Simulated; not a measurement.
# CuH₂O (doublet): PBE, BLYP, r2SCAN, PBE0, B3LYP, wB97M-V, B2PLYP over a scan of the distance Cu1–O2, def2-SVP

Aim: run CuH₂O (doublet) with these functionals over a scan of the distance Cu1–O2, and hold them against the top wave-function level at the same points.

The runs use an electronic-structure code, Gaussian basis; def2-SVP, all electrons in the functionals, frozen cores in the correlation of double hybrids and RPA.

The runs, in order: PBE, BLYP, r2SCAN, PBE0, B3LYP, wB97M-V, B2PLYP, at 1.963 Å; 2.205 Å; 2.387 Å; 3.052 Å; 4.169 Å; 5.930 Å (not every functional at every point).

2 further runs of the same task are left out: 2 set aside as unsound or not needed. Runs told in other sessions of the task aren't counted.

## (1) What is computed

The geometry derives from a PBE0/def2-TZVP stationary point (not a proven minimum). One bond is set to the value named and the two fragments are kept rigid.

4 atoms, charge 0, spin multiplicity 2.

Atoms are counted from 1 here; the program's logs count them from 0.

Bond lengths: Cu1–O2 2.205 Å, O2–H3 0.962 Å, O2–H4 0.962 Å. Angles: Cu1–O2–H3 126.1°, Cu1–O2–H4 126.1°, H3–O2–H4 107.8°.

No dispersion term is added; wB97M-V holds VV10 nonlocal correlation. B3LYP takes the VWN-RPA correlation.

The geometry shown and the zero of energy belong to the point 2.205 Å. The yardstick, UCCSDT(Q), and other wave-function levels (R restricted, U unrestricted, valence and pair active spaces) come from earlier runs.

## (2) PBE, 1.963 Å

in.yaml reads:

```yaml
crystal:
  periodic: [false, false, false]
  atoms:
    - {symbol: Cu, position_ang: [0.000000, 0.000000, 0.447602]}
    - {symbol: O, position_ang: [0.000000, 0.000000, -1.515398]}
    - {symbol: H, position_ang: [0.000000, -0.777006, -2.082400]}
    - {symbol: H, position_ang: [0.000000, 0.777006, -2.082400]}
basis:
  gaussian: {orbitals: def2-SVP}
magnetization: {spin_polarized: true, initial_magnetization: 1}
hamiltonian: {xc: {name: PBE}}
output: {orbitals: {seedname: orbitals}}
```

The run is started by

```sh
$ dft run in.yaml --threads 1 --pin off --events-out ev --progress --plain --max-ram 4096MiB --backend cpu
```

Output (excerpt; [...] marks lines left out):

```text
Functional definition: PBE
  name "PBE"
  cite "Perdew, Burke & Ernzerhof, Phys. Rev. Lett. 77, 3865 (1996) doi:10.1103/PhysRevLett.77.3865"
  parent pbe
[...]
643 factors; their error is unknown
[...]
mean field -46702.09070187 eV, -1716.2701774797 hartree, gradient 2.2e-6 eV, S^2 0.750865; 7 other end points of the search recorded, 0 dependent functions left out
reference -46702.09075121 eV, -1716.2701792930 hartree; 20, 19 occupied and 35, 36 virtual orbitals, 643 factors
Total energy: -46702.09075121 eV, -1716.2701792930 hartree
```

Wall time 6.5 s (1 thread of AMD EPYC 7R13, shared host).

From the report: ⟨S²⟩ of the determinant 0.751 (pure doublet: 0.75).

## (3) PBE, 2.205 Å

in.yaml reads:

```yaml
crystal:
  periodic: [false, false, false]
  atoms:
    - {symbol: Cu, position_ang: [0.000000, 0.000000, 0.501057]}
    - {symbol: O, position_ang: [0.000000, 0.000000, -1.703951]}
    - {symbol: H, position_ang: [0.000000, -0.777006, -2.270953]}
    - {symbol: H, position_ang: [0.000000, 0.777006, -2.270953]}
basis:
  gaussian: {orbitals: def2-SVP}
magnetization: {spin_polarized: true, initial_magnetization: 1}
hamiltonian: {xc: {name: PBE}}
output: {orbitals: {seedname: orbitals}}
```

Launched as before.

Output (excerpt; [...] marks lines left out):

```text
Functional definition: PBE
  name "PBE"
  cite "Perdew, Burke & Ernzerhof, Phys. Rev. Lett. 77, 3865 (1996) doi:10.1103/PhysRevLett.77.3865"
  parent pbe
[...]
643 factors; their error is unknown
[...]
mean field -46702.04220403 eV, -1716.2683952168 hartree, gradient 7.3e-6 eV, S^2 0.750715; 7 other end points of the search recorded, 0 dependent functions left out
reference -46702.04225249 eV, -1716.2683969980 hartree; 20, 19 occupied and 35, 36 virtual orbitals, 643 factors
Total energy: -46702.04225249 eV, -1716.2683969980 hartree
```

It took 7 s on 1 thread of AMD EPYC 7R13, shared host.

From the report: ⟨S²⟩ of the determinant 0.751 (pure doublet: 0.75).

## (4) PBE, 2.387 Å

in.yaml reads:

```yaml
crystal:
  periodic: [false, false, false]
  atoms:
    - {symbol: Cu, position_ang: [0.000000, 0.000000, 0.541255]}
    - {symbol: O, position_ang: [0.000000, 0.000000, -1.845745]}
    - {symbol: H, position_ang: [0.000000, -0.777006, -2.412747]}
    - {symbol: H, position_ang: [0.000000, 0.777006, -2.412747]}
basis:
  gaussian: {orbitals: def2-SVP}
magnetization: {spin_polarized: true, initial_magnetization: 1}
hamiltonian: {xc: {name: PBE}}
output: {orbitals: {seedname: orbitals}}
```

The command is unchanged.

Output (excerpt; [...] marks lines left out):

```text
Functional definition: PBE
  name "PBE"
  cite "Perdew, Burke & Ernzerhof, Phys. Rev. Lett. 77, 3865 (1996) doi:10.1103/PhysRevLett.77.3865"
  parent pbe
[...]
643 factors; their error is unknown
[...]
mean field -46701.93531539 eV, -1716.2644671320 hartree, gradient 3.7e-5 eV, S^2 0.750663; 9 other end points of the search recorded, 0 dependent functions left out
reference -46701.93536343 eV, -1716.2644688974 hartree; 20, 19 occupied and 35, 36 virtual orbitals, 643 factors
Total energy: -46701.93536343 eV, -1716.2644688974 hartree
```

Wall time 7 s (1 thread of AMD EPYC 7R13, shared host).

From the report: ⟨S²⟩ of the determinant 0.751 (pure doublet: 0.75).

From 2.205 Å: +2.5 kcal/mol.

## (5) PBE, 3.052 Å

in.yaml reads:

```yaml
crystal:
  periodic: [false, false, false]
  atoms:
    - {symbol: Cu, position_ang: [0.000000, 0.000000, 2.572501]}
    - {symbol: O, position_ang: [0.000000, 0.000000, -0.479499]}
    - {symbol: H, position_ang: [0.000000, -0.777006, -1.046501]}
    - {symbol: H, position_ang: [0.000000, 0.777006, -1.046501]}
basis:
  gaussian: {orbitals: def2-SVP}
magnetization: {spin_polarized: true, initial_magnetization: 1}
hamiltonian: {xc: {name: PBE}}
output: {orbitals: {seedname: orbitals}}
```

Launched as before.

Output (excerpt; [...] marks lines left out):

```text
Functional definition: PBE
  name "PBE"
  cite "Perdew, Burke & Ernzerhof, Phys. Rev. Lett. 77, 3865 (1996) doi:10.1103/PhysRevLett.77.3865"
  parent pbe
[...]
643 factors; their error is unknown
[...]
mean field -46701.62868844 eV, -1716.2531987993 hartree, gradient 1.1e-5 eV, S^2 0.750687; 12 other end points of the search recorded, 0 dependent functions left out
reference -46701.62873712 eV, -1716.2532005884 hartree; 20, 19 occupied and 35, 36 virtual orbitals, 643 factors
Total energy: -46701.62873712 eV, -1716.2532005884 hartree
```

Run time: 8.5 s. Hardware: 1 thread of AMD EPYC 7R13, shared host.

From the report: ⟨S²⟩ of the determinant 0.751 (pure doublet: 0.75).

From 2.205 Å: +9.5 kcal/mol.

## (6) BLYP, 1.963 Å

in.yaml reads:

```yaml
crystal:
  periodic: [false, false, false]
  atoms:
    - {symbol: Cu, position_ang: [0.000000, 0.000000, 0.447602]}
    - {symbol: O, position_ang: [0.000000, 0.000000, -1.515398]}
    - {symbol: H, position_ang: [0.000000, -0.777006, -2.082400]}
    - {symbol: H, position_ang: [0.000000, 0.777006, -2.082400]}
basis:
  gaussian: {orbitals: def2-SVP}
magnetization: {spin_polarized: true, initial_magnetization: 1}
hamiltonian: {xc: {name: BLYP}}
```

Launched as before.

Output (excerpt; [...] marks lines left out):

```text
Functional definition: BLYP
  name "BLYP"
  cite "Becke, Phys. Rev. A 38, 3098 (1988) doi:10.1103/PhysRevA.38.3098"
  cite "Lee, Yang & Parr, Phys. Rev. B 37, 785 (1988) doi:10.1103/PhysRevB.37.785"
[...]
643 factors; their error is unknown
[...]
mean field -46713.17091234 eV, -1716.6773677040 hartree, gradient 1.5e-5 eV, S^2 0.750450; 7 other end points of the search recorded, 0 dependent functions left out
reference -46713.17119237 eV, -1716.6773779951 hartree; 20, 19 occupied and 35, 36 virtual orbitals, 643 factors
Total energy: -46713.17119237 eV, -1716.6773779951 hartree
```

Run time: 6.5 s. Hardware: 1 thread of AMD EPYC 7R13, shared host.

From the report: ⟨S²⟩ of the determinant 0.750 (pure doublet: 0.75).

## (7) BLYP, 2.205 Å

in.yaml reads:

```yaml
crystal:
  periodic: [false, false, false]
  atoms:
    - {symbol: Cu, position_ang: [0.000000, 0.000000, 0.501057]}
    - {symbol: O, position_ang: [0.000000, 0.000000, -1.703951]}
    - {symbol: H, position_ang: [0.000000, -0.777006, -2.270953]}
    - {symbol: H, position_ang: [0.000000, 0.777006, -2.270953]}
basis:
  gaussian: {orbitals: def2-SVP}
magnetization: {spin_polarized: true, initial_magnetization: 1}
hamiltonian: {xc: {name: BLYP}}
```

Same command.

Output (excerpt; [...] marks lines left out):

```text
Functional definition: BLYP
  name "BLYP"
  cite "Becke, Phys. Rev. A 38, 3098 (1988) doi:10.1103/PhysRevA.38.3098"
  cite "Lee, Yang & Parr, Phys. Rev. B 37, 785 (1988) doi:10.1103/PhysRevB.37.785"
[...]
643 factors; their error is unknown
[...]
mean field -46713.13837909 eV, -1716.6761721291 hartree, gradient 1.4e-5 eV, S^2 0.750326; 9 other end points of the search recorded, 0 dependent functions left out
reference -46713.13865818 eV, -1716.6761823856 hartree; 20, 19 occupied and 35, 36 virtual orbitals, 643 factors
Total energy: -46713.13865818 eV, -1716.6761823856 hartree
```

Run time: 7.5 s. Hardware: 1 thread of AMD EPYC 7R13, shared host.

From the report: ⟨S²⟩ of the determinant 0.750 (pure doublet: 0.75).

## (8) BLYP, 2.387 Å

in.yaml reads:

```yaml
crystal:
  periodic: [false, false, false]
  atoms:
    - {symbol: Cu, position_ang: [0.000000, 0.000000, 0.541255]}
    - {symbol: O, position_ang: [0.000000, 0.000000, -1.845745]}
    - {symbol: H, position_ang: [0.000000, -0.777006, -2.412747]}
    - {symbol: H, position_ang: [0.000000, 0.777006, -2.412747]}
basis:
  gaussian: {orbitals: def2-SVP}
magnetization: {spin_polarized: true, initial_magnetization: 1}
hamiltonian: {xc: {name: BLYP}}
```

The command is unchanged.

Output (excerpt; [...] marks lines left out):

```text
Functional definition: BLYP
  name "BLYP"
  cite "Becke, Phys. Rev. A 38, 3098 (1988) doi:10.1103/PhysRevA.38.3098"
  cite "Lee, Yang & Parr, Phys. Rev. B 37, 785 (1988) doi:10.1103/PhysRevB.37.785"
[...]
643 factors; their error is unknown
[...]
mean field -46713.03692123 eV, -1716.6724436217 hartree, gradient 4.0e-5 eV, S^2 0.750274; 9 other end points of the search recorded, 0 dependent functions left out
reference -46713.03720206 eV, -1716.6724539419 hartree; 20, 19 occupied and 35, 36 virtual orbitals, 643 factors
Total energy: -46713.03720206 eV, -1716.6724539419 hartree
```

Run time: 7 s. Hardware: 1 thread of AMD EPYC 7R13, shared host.

From the report: ⟨S²⟩ of the determinant 0.750 (pure doublet: 0.75).

From 2.205 Å: +2.3 kcal/mol.

## (9) BLYP, 3.052 Å

in.yaml reads:

```yaml
crystal:
  periodic: [false, false, false]
  atoms:
    - {symbol: Cu, position_ang: [0.000000, 0.000000, 2.572501]}
    - {symbol: O, position_ang: [0.000000, 0.000000, -0.479499]}
    - {symbol: H, position_ang: [0.000000, -0.777006, -1.046501]}
    - {symbol: H, position_ang: [0.000000, 0.777006, -1.046501]}
basis:
  gaussian: {orbitals: def2-SVP}
magnetization: {spin_polarized: true, initial_magnetization: 1}
hamiltonian: {xc: {name: BLYP}}
```

The command is unchanged.

Output (excerpt; [...] marks lines left out):

```text
Functional definition: BLYP
  name "BLYP"
  cite "Becke, Phys. Rev. A 38, 3098 (1988) doi:10.1103/PhysRevA.38.3098"
  cite "Lee, Yang & Parr, Phys. Rev. B 37, 785 (1988) doi:10.1103/PhysRevB.37.785"
[...]
643 factors; their error is unknown
[...]
mean field -46712.73695095 eV, -1716.6614199170 hartree, gradient 8.5e-6 eV, S^2 0.750255; 12 other end points of the search recorded, 0 dependent functions left out
reference -46712.73724225 eV, -1716.6614306222 hartree; 20, 19 occupied and 35, 36 virtual orbitals, 643 factors
Total energy: -46712.73724225 eV, -1716.6614306222 hartree
```

Run time: 9 s. Hardware: 1 thread of AMD EPYC 7R13, shared host.

From the report: ⟨S²⟩ of the determinant 0.750 (pure doublet: 0.75).

From 2.205 Å: +9.3 kcal/mol.

## (10) r2SCAN, 1.963 Å

in.yaml reads:

```yaml
crystal:
  periodic: [false, false, false]
  atoms:
    - {symbol: Cu, position_ang: [0.000000, 0.000000, 0.447602]}
    - {symbol: O, position_ang: [0.000000, 0.000000, -1.515398]}
    - {symbol: H, position_ang: [0.000000, -0.777006, -2.082400]}
    - {symbol: H, position_ang: [0.000000, 0.777006, -2.082400]}
basis:
  gaussian: {orbitals: def2-SVP}
magnetization: {spin_polarized: true, initial_magnetization: 1}
hamiltonian: {xc: {name: r2SCAN}}
```

Launched as before.

Output (excerpt; [...] marks lines left out):

```text
Functional definition: r2SCAN
  name "r2SCAN"
  cite "Furness, Kaplan, Ning, Perdew & Sun, J. Phys. Chem. Lett. 11, 8208 (2020) doi:10.1021/acs.jpclett.0c02405"
  cite "Furness, Kaplan, Ning, Perdew & Sun, J. Phys. Chem. Lett. 11, 9248 (2020) doi:10.1021/acs.jpclett.0c03077"
  parent r2scan
[...]
643 factors; their error is unknown
[...]
mean field -46709.63915060 eV, -1716.5475778541 hartree, gradient 8.0e-5 eV, S^2 0.752039; 5 other end points of the search recorded, 0 dependent functions left out
reference -46709.63917996 eV, -1716.5475789331 hartree; 20, 19 occupied and 35, 36 virtual orbitals, 643 factors
Total energy: -46709.63917996 eV, -1716.5475789331 hartree
```

Run time: 13 s. Hardware: 1 thread of AMD EPYC 7R13, shared host.

From the report: ⟨S²⟩ of the determinant 0.752 (pure doublet: 0.75).

## (11) r2SCAN, 2.205 Å

in.yaml reads:

```yaml
crystal:
  periodic: [false, false, false]
  atoms:
    - {symbol: Cu, position_ang: [0.000000, 0.000000, 0.501057]}
    - {symbol: O, position_ang: [0.000000, 0.000000, -1.703951]}
    - {symbol: H, position_ang: [0.000000, -0.777006, -2.270953]}
    - {symbol: H, position_ang: [0.000000, 0.777006, -2.270953]}
basis:
  gaussian: {orbitals: def2-SVP}
magnetization: {spin_polarized: true, initial_magnetization: 1}
hamiltonian: {xc: {name: r2SCAN}}
output: {forces: true}
```

Launched as before.

Output:

```text
Functional definition: r2SCAN
  name "r2SCAN"
  cite "Furness, Kaplan, Ning, Perdew & Sun, J. Phys. Chem. Lett. 11, 8208 (2020) doi:10.1021/acs.jpclett.0c02405"
  cite "Furness, Kaplan, Ning, Perdew & Sun, J. Phys. Chem. Lett. 11, 9248 (2020) doi:10.1021/acs.jpclett.0c03077"
  parent r2scan
  parameter k0 = 0.174
  parameter k1 = 0.065
  parameter a1 = 4.9479
  exchange = r2scan_x(k0 = k0, k1 = k1, a1 = a1)
  correlation = r2scan_c
643 factors; their error is unknown
mean field evaluation 1: about -46702.6989 eV, gradient 4.7e1 eV
mean field evaluation 2: about -46138.7580 eV, gradient 2.4e2 eV
mean field evaluation 4: about -46709.4349 eV, gradient 4.9e0 eV
mean field evaluation 8: about -46709.5894 eV, gradient 3.6e-2 eV
mean field evaluation 16: about -46709.5700 eV, gradient 5.8e-5 eV
mean field evaluation 32: about -46704.0496 eV, gradient 3.3e1 eV
mean field evaluation 64: about -46709.4286 eV, gradient 4.9e0 eV
mean field evaluation 96: about -46709.0828 eV, gradient 2.4e0 eV
mean field -46709.56997730 eV, -1716.5450357819 hartree, gradient 5.9e-5 eV, S^2 0.751479; 9 other end points of the search recorded, 0 dependent functions left out
the calculation of the forces begins
reference -46709.57000624 eV, -1716.5450368457 hartree; 20, 19 occupied and 35, 36 virtual orbitals, 643 factors
Total energy: -46709.57000624 eV, -1716.5450368457 hartree
Atom 0 at     0.000000     0.000000     0.501057 Å, force    -0.000000    -0.000000    -0.589512 eV/Å
Atom 1 at     0.000000     0.000000    -1.703951 Å, force    -0.000000    -0.000000     0.973852 eV/Å
Atom 2 at     0.000000    -0.777006    -2.270953 Å, force     0.000000    -0.155449    -0.192170 eV/Å
Atom 3 at     0.000000     0.777006    -2.270953 Å, force     0.000000     0.155449    -0.192170 eV/Å
Dipole moment:    -0.000000    -0.000000    -0.875396 e Å
```

It took 19 s on 1 thread of AMD EPYC 7R13, shared host.

From the report: ⟨S²⟩ of the determinant 0.751 (pure doublet: 0.75).

## (12) r2SCAN, 2.387 Å

in.yaml reads:

```yaml
crystal:
  periodic: [false, false, false]
  atoms:
    - {symbol: Cu, position_ang: [0.000000, 0.000000, 0.541255]}
    - {symbol: O, position_ang: [0.000000, 0.000000, -1.845745]}
    - {symbol: H, position_ang: [0.000000, -0.777006, -2.412747]}
    - {symbol: H, position_ang: [0.000000, 0.777006, -2.412747]}
basis:
  gaussian: {orbitals: def2-SVP}
magnetization: {spin_polarized: true, initial_magnetization: 1}
hamiltonian: {xc: {name: r2SCAN}}
output: {forces: true}
```

Same command.

Output:

```text
Functional definition: r2SCAN
  name "r2SCAN"
  cite "Furness, Kaplan, Ning, Perdew & Sun, J. Phys. Chem. Lett. 11, 8208 (2020) doi:10.1021/acs.jpclett.0c02405"
  cite "Furness, Kaplan, Ning, Perdew & Sun, J. Phys. Chem. Lett. 11, 9248 (2020) doi:10.1021/acs.jpclett.0c03077"
  parent r2scan
  parameter k0 = 0.174
  parameter k1 = 0.065
  parameter a1 = 4.9479
  exchange = r2scan_x(k0 = k0, k1 = k1, a1 = a1)
  correlation = r2scan_c
643 factors; their error is unknown
mean field evaluation 1: about -46702.5466 eV, gradient 4.7e1 eV
mean field evaluation 2: about -46266.4198 eV, gradient 2.3e2 eV
mean field evaluation 4: about -46708.5440 eV, gradient 1.7e1 eV
mean field evaluation 8: about -46709.4741 eV, gradient 1.5e-1 eV
mean field evaluation 16: about -46709.4547 eV, gradient 1.3e-4 eV
mean field evaluation 32: about -46707.4529 eV, gradient 3.0e-5 eV
mean field evaluation 64: about -46707.4793 eV, gradient 9.4e-1 eV
mean field evaluation 96: about -46709.1334 eV, gradient 3.1e0 eV
mean field -46709.45466087 eV, -1716.5407979816 hartree, gradient 2.9e-5 eV, S^2 0.751203; 10 other end points of the search recorded, 0 dependent functions left out
the calculation of the forces begins
reference -46709.45468924 eV, -1716.5407990242 hartree; 20, 19 occupied and 35, 36 virtual orbitals, 643 factors
Total energy: -46709.45468924 eV, -1716.5407990242 hartree
Atom 0 at     0.000000     0.000000     0.541255 Å, force     0.000000    -0.000000    -0.637841 eV/Å
Atom 1 at     0.000000     0.000000    -1.845745 Å, force    -0.000000    -0.000000     1.043637 eV/Å
Atom 2 at     0.000000    -0.777006    -2.412747 Å, force     0.000000    -0.067017    -0.202898 eV/Å
Atom 3 at     0.000000     0.777006    -2.412747 Å, force     0.000000     0.067017    -0.202898 eV/Å
Dipole moment:    -0.000000    -0.000000    -0.813820 e Å
```

It took 19 s on 1 thread of AMD EPYC 7R13, shared host.

From the report: ⟨S²⟩ of the determinant 0.751 (pure doublet: 0.75).

From 2.205 Å: +2.7 kcal/mol.

## (13) r2SCAN, 3.052 Å

in.yaml reads:

```yaml
crystal:
  periodic: [false, false, false]
  atoms:
    - {symbol: Cu, position_ang: [0.000000, 0.000000, 2.572501]}
    - {symbol: O, position_ang: [0.000000, 0.000000, -0.479499]}
    - {symbol: H, position_ang: [0.000000, -0.777006, -1.046501]}
    - {symbol: H, position_ang: [0.000000, 0.777006, -1.046501]}
basis:
  gaussian: {orbitals: def2-SVP}
magnetization: {spin_polarized: true, initial_magnetization: 1}
hamiltonian: {xc: {name: r2SCAN}}
output: {forces: true}
```

Same command.

Output:

```text
Functional definition: r2SCAN
  name "r2SCAN"
  cite "Furness, Kaplan, Ning, Perdew & Sun, J. Phys. Chem. Lett. 11, 8208 (2020) doi:10.1021/acs.jpclett.0c02405"
  cite "Furness, Kaplan, Ning, Perdew & Sun, J. Phys. Chem. Lett. 11, 9248 (2020) doi:10.1021/acs.jpclett.0c03077"
  parent r2scan
  parameter k0 = 0.174
  parameter k1 = 0.065
  parameter a1 = 4.9479
  exchange = r2scan_x(k0 = k0, k1 = k1, a1 = a1)
  correlation = r2scan_c
643 factors; their error is unknown
mean field evaluation 1: about -46702.0778 eV, gradient 4.8e1 eV
mean field evaluation 2: about -46274.5636 eV, gradient 2.2e2 eV
mean field evaluation 4: about -46708.2202 eV, gradient 1.8e1 eV
mean field evaluation 8: about -46709.1617 eV, gradient 1.3e-1 eV
mean field evaluation 16: about -46709.1432 eV, gradient 2.0e-3 eV
mean field evaluation 32: about -46706.9483 eV, gradient 8.0e0 eV
mean field evaluation 64: about -46709.1432 eV, gradient 3.5e-2 eV
mean field evaluation 96: about -46703.5767 eV, gradient 3.7e1 eV
mean field evaluation 128: about -46709.0893 eV, gradient 1.9e0 eV
mean field -46709.14324652 eV, -1716.5293537150 hartree, gradient 1.5e-5 eV, S^2 0.750863; 12 other end points of the search recorded, 0 dependent functions left out
the calculation of the forces begins
reference -46709.14327407 eV, -1716.5293547276 hartree; 20, 19 occupied and 35, 36 virtual orbitals, 643 factors
Total energy: -46709.14327407 eV, -1716.5293547276 hartree
Atom 0 at     0.000000     0.000000     2.572501 Å, force    -0.000000    -0.000000    -0.304956 eV/Å
Atom 1 at     0.000000     0.000000    -0.479499 Å, force     0.000000    -0.000000     0.848364 eV/Å
Atom 2 at     0.000000    -0.777006    -1.046501 Å, force    -0.000000     0.114600    -0.271704 eV/Å
Atom 3 at     0.000000     0.777006    -1.046501 Å, force    -0.000000    -0.114600    -0.271704 eV/Å
Dipole moment:     0.000000    -0.000000    -0.604747 e Å
```

It took 19 s on 1 thread of AMD EPYC 7R13, shared host.

From the report: ⟨S²⟩ of the determinant 0.751 (pure doublet: 0.75).

From 2.205 Å: +9.8 kcal/mol.

[end of part 1 of 3]
